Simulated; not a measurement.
# NbAs2: debugging inputs

This session on NbAs2 sets out to alter the input in ways that users do by mistake, and trace each outcome to its cause.

Method: DFT PBEsol, scalar-relativistic, plane waves, PAW.

2 further runs of the same task are left out: 1 for a broken database entry, 1 that didn't finish. Runs told in other sessions of the task aren't counted.

## Step 1: The system as given

It takes space group C2 (No. 5, monoclinic). Conventional cell: a = 9.357 Å, b = 3.382 Å, c = 7.792 Å, α = 90.00°, β = 119.46°, γ = 90.00°. Nb (site symmetry 1) is surrounded by 8 As at 2.54 to 2.82 Å. Around As (site symmetry 1) lie 3 As at 2.45 to 2.84 Å and 3 Nb at 2.54 to 2.82 Å. Around As (site symmetry 1) lie 5 Nb at 2.66 to 2.75 Å.

Structure file:

```
CELL_PARAMETERS angstrom
4.67850 -1.69115 0.00000
4.67850 1.69115 0.00000
-3.83223 0.00000 6.78449
ATOMIC_POSITIONS crystal
Nb 0.84440 0.84440 0.30440
Nb 0.15560 0.15560 0.69560
As 0.07290 0.20690 0.02570
As 0.79310 0.92710 0.97430
As 0.60680 0.58280 0.39280
As 0.41720 0.39320 0.60720
```

Source of the structure: the Crystallography Open Database. It is taken as it stands there.

## Step 2: The base input

input.yaml reads:

```yaml
crystal:
  lattice:
    - [4.6785, -1.69115, 0.0]
    - [4.6785, 1.69115, 0.0]
    - [-3.83223, 0.0, 6.78449]
  atoms:
    - { symbol: Nb, position: [0.8444, 0.8444, 0.3044] }
    - { symbol: Nb, position: [0.1556, 0.1556, 0.6956] }
    - { symbol: As, position: [0.0729, 0.2069, 0.0257] }
    - { symbol: As, position: [0.7931, 0.9271, 0.9743] }
    - { symbol: As, position: [0.6068, 0.5828, 0.3928] }
    - { symbol: As, position: [0.4172, 0.3932, 0.6072] }
basis:
  ecutwfc: 420
kpoints:
  mp_grid: { grid: [12, 12, 6] }
hamiltonian:
  xc: pbesol
scf:
  occupations: { method: gaussian, width: 0.1 }
output:
  forces: true
  stress: true
  eigenvalues: true
  populations: true
```

Its results, from an earlier run: -4707.7161 eV/atom at zero smearing, pressure -0.34 GPa, largest force 1.017 eV/Å, no gap on the mesh, in 7 SCF cycles and 1.9 min.

Besides its fault, a trial may differ from the base in small things (no populations, a cap on cycles, a coarser mesh, a wider smearing) that keep it short.

## Step 3: Trial 1: an altered input

Changes to input.yaml since step 2:

```diff
@@ -15,3 +15,3 @@
 kpoints:
-  mp_grid: { grid: [12, 12, 6] }
+  mp_grid: { grid: [1, 1, 1] }
 hamiltonian:
@@ -24,2 +24 @@
   eigenvalues: true
-  populations: true
```

Started as:

```bash
$ dft run input.yaml --threads 1 --pin off --max-ram 2560MiB --backend cpu --events-out ev --progress --plain --runs-dir out
```

Output (excerpt; [...] marks lines left out):

```text
Warning: RAYON_NUM_THREADS=1 ignored (pool sized by the plan → 1); use --threads N
[...]
Pseudopotentials: kind: paw
Pseudopotential: Nb, paw, valence charge 13, recommended cutoff 420 eV (normal), Nb.paw
Pseudopotential: As, paw, valence charge 15, recommended cutoff 420 eV (normal), As.paw
Functional definition: PBEsol
[...]
Crystal: 6 atoms, lattice volume = 107.358 Å³
Basis set: ecut = 420 eV, 2119 PW (Γ), exchange–correlation on 72×72×108 points (8 copies of the dense FFT grid, shifted against one another)
Bands: 52, of which v1, the nominal top of the filled ones, is band 43 counted from 1 (42 counted from 0)
Symmetry: 2 space group operations
Space group: C2 (ITA 5), of the structure as read, at distance tolerance 4.8e-5 Å
k-points: 1
[...]
SCF iter   1: F=—  HF=-28241.525456 eV  |F-HF|=—  |Δ(HF+E_count)|=         —  Δρ=4.40e-2  dr2=4.03e0  ethr=1.77e-3  ⟨swp⟩=6.0  Hψ=191  notcnv=0
[...]
SCF iter   8: F=-28240.526143 eV  HF=-28240.526143 eV  |F-HF|=2.08e-8  |Δ(HF+E_count)|=   7.80e-7  Δρ=6.80e-6  dr2=6.75e-8  ethr=1.16e-10  ⟨swp⟩=7.0  Hψ=219  notcnv=0
[...]
SCF converged after 8 iterations
Free energy (F): -28240.526143 eV
[...]
E sigma→0 (E₀):  -28240.526143 eV
Fermi energy:    15.230564 eV
[...]
--- Forces (eV/Å), atoms counted from 1 ---
  atom   1  Nb     2.57368706     0.88440620    -0.17351476
  atom   2  Nb    -2.57368706     0.88440620     0.17351476
  atom   3  As     3.03220021    -1.60907254     0.95428960
  atom   4  As    -3.03220021    -1.60907254    -0.95428960
  atom   5  As     0.07549414     0.72466739     1.60310499
  atom   6  As    -0.07549414     0.72466739    -1.60310499
[...]
--- Stress (GPa, compression-positive) ---
       -9.045214       0.000000       2.392424
        0.000000      13.268082       0.000000
        2.392420       0.000000      12.193312
  P = ⅓ Tr σ = 5.4721 GPa (54.721 kbar)
--- Band table (eV) ---
[...]
```

Wall time 1.6 s (1 thread of Intel Xeon Platinum 8375C at 2.90GHz (Ice Lake), shared host); peak memory 0.38 GiB.

What went wrong: The run ends without an error, yet its numbers are not those of the crystal and state that were meant. The fault is one k-point for a metal. One point can't sample a Fermi surface. It gives an energy at zero smearing 962 meV per atom above the sound run's, a pressure of 5.5 GPa against -0.3, a largest force of 3.56 eV/Å against 1.02 and a gap of 1.09 eV where the sound run has none. Remedy: a converged mesh.

## Step 4: Trial 2: an altered input

Changes to input.yaml since step 2:

```diff
@@ -7,3 +7,3 @@
     - { symbol: Nb, position: [0.8444, 0.8444, 0.3044] }
-    - { symbol: Nb, position: [0.1556, 0.1556, 0.6956] }
+    - { symbol: Nb, position: [0.1556, 0.1556, 0.6956], spin: 2.0 }
     - { symbol: As, position: [0.0729, 0.2069, 0.0257] }
@@ -25 +25,3 @@
   populations: true
+magnetization:
+  spin_polarized: false
```

Started as:

```bash
$ dft run input.yaml --threads 1 --pin off --max-ram 2560MiB --backend cpu --events-out ev --progress --plain --runs-dir out
```

Output:

```text
Error: inconsistent input (magnetization.spin_polarized): false but per-atom `spin:`, `per_species`, `initial_magnetization`, `magnetic_field`, or `spin_locking` is set
```

Wall time 0.03 s (1 thread of Intel Xeon Platinum 8375C at 2.90GHz (Ice Lake), shared host); peak memory 0.041 GiB.

What went wrong: The program refused the input before any cycle. The fault is starting moments without spin polarisation. Moments need two spin channels. Remedy: the moments removed, as the crystal is non-magnetic.

## Step 5: Trial 3: an altered input

Changes to input.yaml since step 2:

```diff
@@ -20,2 +20,4 @@
   occupations: { method: gaussian, width: 0.1 }
+  max_iter: 12
+  convergence: { dr2_threshold: "1e-19 eV" }
 output:
@@ -24,2 +26 @@
   eigenvalues: true
-  populations: true
```

Started as:

```bash
$ dft run input.yaml --threads 1 --pin off --max-ram 2560MiB --backend cpu --events-out ev --progress --plain --runs-dir out
```

Output:

```text
Warning: RAYON_NUM_THREADS=1 ignored (pool sized by the plan → 1); use --threads N
Engine: dft, x86_64-unknown-linux-gnu
Pseudopotentials: kind: paw
Pseudopotential: Nb, paw, valence charge 13, recommended cutoff 420 eV (normal), Nb.paw
Pseudopotential: As, paw, valence charge 15, recommended cutoff 420 eV (normal), As.paw
Functional definition: PBEsol
  exchange = pbesol_x
  correlation = pbesol_c
Crystal: 6 atoms, lattice volume = 107.358 Å³
Basis set: ecut = 420 eV, 2119 PW (Γ), exchange–correlation on 72×72×108 points (8 copies of the dense FFT grid, shifted against one another)
Bands: 52, of which v1, the nominal top of the filled ones, is band 43 counted from 1 (42 counted from 0)
Symmetry: 2 space group operations
Space group: C2 (ITA 5), of the structure as read, at distance tolerance 4.8e-5 Å
k-points: 242 of 864 (time reversal used)
Non-local potential: Nb, projectors of the file, l = 0: 3, l = 1: 2, l = 2: 2, l = 3: 1
Non-local potential: As, projectors of the file, l = 0: 2, l = 1: 2, l = 2: 3, l = 3: 1
PAW form: soft (Blöchl's): semilocal exchange-correlation on the pseudo side does not see the compensation charge
PAW frozen core: Nb, regenerated for the run's functional, and the local potential with it (the file was generated under x = pbe(κ = 0.804, μ = 0.2195149727645171), c = pbe(β = 0.06672455060314922))
PAW frozen core: As, regenerated for the run's functional, and the local potential with it (the file was generated under x = pbe(κ = 0.804, μ = 0.2195149727645171), c = pbe(β = 0.06672455060314922))
PAW one-centre angular grid: Nb, 590 points (default); XC on 64 Gauss nodes
PAW one-centre angular grid: As, 590 points (default); XC on 64 Gauss nodes
Initial density: superposition of atomic densities (neutral atoms: chi_scale 0, normalization atom), corrected by the library's trained network
Initial wavefunctions: pseudopotential atomic-orbital guess
Functional: x = pbesol(κ = 0.804, μ = 0.12345679012345678), c = pbesol(β = 0.046)
SCF iter   1: F=—  HF=-28246.298793 eV  |F-HF|=—  |Δ(HF+E_count)|=         —  Δρ=5.31e-3  dr2=1.70e-2  ethr=1.77e-3  ⟨swp⟩=6.1  Hψ=46146  notcnv=0
preconditioner: auto → Kerker (q_TF=auto, 2.629 Å⁻¹)  [metal: Δε(μ)=0.021 eV  Ē_g=7.742 eV  σ=0.100 eV  W_gap=0.12  n_scr=30 (ndim 8)  ℏωp=19.6 eV  f_vac=0.000  D(μ)=0.64/eV (n_scr^D=2)]
SCF iter   2: F=—  HF=-28246.297580 eV  |F-HF|=—  |Δ(HF+E_count)|=   1.21e-3  Δρ=3.11e-3  dr2=6.21e-3  ethr=1.98e-5  ⟨swp⟩=1.0  Hψ=14833  notcnv=0
SCF iter   3: F=—  HF=-28246.298018 eV  |F-HF|=—  |Δ(HF+E_count)|=   4.38e-4  Δρ=4.32e-4  dr2=1.75e-4  ethr=7.22e-6  ⟨swp⟩=2.0  Hψ=14395  notcnv=0
SCF iter   4: F=—  HF=-28246.297981 eV  |F-HF|=—  |Δ(HF+E_count)|=   3.71e-5  Δρ=1.64e-4  dr2=3.60e-5  ethr=2.04e-7  ⟨swp⟩=2.0  Hψ=21819  notcnv=0
SCF iter   5: F=—  HF=-28246.297980 eV  |F-HF|=—  |Δ(HF+E_count)|=   1.17e-6  Δρ=3.94e-5  dr2=3.02e-6  ethr=4.19e-8  ⟨swp⟩=2.0  Hψ=21823  notcnv=0
SCF iter   6: F=—  HF=-28246.298076 eV  |F-HF|=—  |Δ(HF+E_count)|=   9.56e-5  Δρ=1.21e-5  dr2=2.66e-7  ethr=3.51e-9  ⟨swp⟩=2.0  Hψ=21823  notcnv=0
SCF iter   7: F=—  HF=-28246.298076 eV  |F-HF|=—  |Δ(HF+E_count)|=   9.34e-8  Δρ=3.28e-6  dr2=2.69e-8  ethr=3.10e-10  ⟨swp⟩=2.0  Hψ=21823  notcnv=0
SCF iter   8: F=—  HF=-28246.298076 eV  |F-HF|=—  |Δ(HF+E_count)|=   6.59e-9  Δρ=1.41e-6  dr2=2.71e-9  ethr=3.12e-11  ⟨swp⟩=2.0  Hψ=21823  notcnv=0
SCF iter   9: F=—  HF=-28246.298076 eV  |F-HF|=—  |Δ(HF+E_count)|=   2.84e-9  Δρ=4.85e-7  dr2=3.62e-10  ethr=3.15e-12  ⟨swp⟩=2.0  Hψ=19403  notcnv=0
SCF iter  10: F=—  HF=-28246.298076 eV  |F-HF|=—  |Δ(HF+E_count)|=  4.73e-11  Δρ=1.13e-7  dr2=2.13e-11  ethr=1.00e-12  ⟨swp⟩=5.0  Hψ=36961  notcnv=0
SCF iter  11: F=—  HF=-28246.298076 eV  |F-HF|=—  |Δ(HF+E_count)|=  3.64e-12  Δρ=3.16e-8  dr2=2.26e-12  ethr=1.00e-12  ⟨swp⟩=1.0  Hψ=28627  notcnv=0
SCF iter  12: F=—  HF=-28246.298076 eV  |F-HF|=—  |Δ(HF+E_count)|=    0.00e0  Δρ=8.19e-9  dr2=2.68e-13  ethr=1.00e-12  ⟨swp⟩=1.0  Hψ=28803  notcnv=0
Error: did not converge after 12 iterations: dr2 = 2.68e-13 (threshold 1.00e-19), under the density mixer `msr1`, which `scf.mixing.algorithm: auto` chose by the deck's other keys (type `scf.mixing.algorithm: msr1` to keep it); raise `scf.max_iter`, which need not help a stalled SCF, or adjust the mixing (`scf.mixing`) or, under a smearing, its width (`scf.occupations.width`, in either direction: another width is another result); this SCF holds its density and magnetisation to the symmetry operations that it keeps, and cannot end on a state that breaks one of them: if the state sought breaks one, re-run with `crystal.symmetry.detect: false`, without `crystal.symmetry.time_reversal: true`, on a non-collinear deck whose state breaks time reversal, with `crystal.symmetry.time_reversal: false` beside it (there exact exchange or a DFT+U term alone can polarise the run; a magnetic state wants starting moments), where the deck allows it (that run may end on another state, and need not converge either); this run sums exchange and correlation on more points than the dense box has (`basis.xc_grid`), where a deck that converges on the dense box may not converge: try another level (where the key is left out runs that use forces, runs that use the stress, dielectric runs by a finite field, finite-displacement phonons, runs of phonons.displacement_patterns under a GGA or a meta-GGA, phonons by method: dfpt, dielectric runs by the response, runs on support functions, runs on PAW files under a meta-GGA or a hybrid on one, runs at kind: all_electron or under a hybrid on a GGA, runs under a text's formulas of a gradient, and runs on PAW files that evaluate rPW86 or Becke's exchange or LYP's correlation can take a finer level, which can go by the root key accuracy; a number is taken as typed), or, where it is served, `1`, the dense box, on which forces and the stress change with where the atoms sit on the grid; a lower level also moves a field's Born charges, by the response (dielectric, § Limitations, in the input reference) or by a finite field; under a meta-GGA, try another mixer (`scf.mixing.algorithm: anderson` or `broyden`); mind that the stability of the state on which such a run converges can go unchecked at the default of `scf.lower_state_search`; see `basis.xc_grid`, Limitations — the other mixer that `auto` picks from is left to try (`scf.mixing.algorithm: broyden`); it can need more iterations, either can converge an SCF that the other leaves open, and the two can end on different states; the input reference at `scf.mixing.algorithm` says more, and from which start to try it
```

It took 1.9 min on 1 thread of Intel Xeon Platinum 8375C at 2.90GHz (Ice Lake), shared host; peak memory 1.1 GiB.

What went wrong: The run did not converge. The fault is an SCF threshold too tight for the iterations allowed. The residual can't fall so far within the iterations allowed. The cure is the default threshold.

## Step 6: Outcome

| quantity | value |
| --- | --- |
| trial 1 | one k-point for a metal: converged, wrong result |
| trial 2 | starting moments without spin polarisation: refused |
| trial 3 | an SCF threshold too tight for the iterations allowed: not converged |

In words: Of the 3 altered inputs in this session: 1 refused, 1 not converged or ended by an error and 1 finished with a wrong result. Those that finish are the dangerous kind: their numbers look like results, and only the log's warnings or a comparison with a sound run give them away.
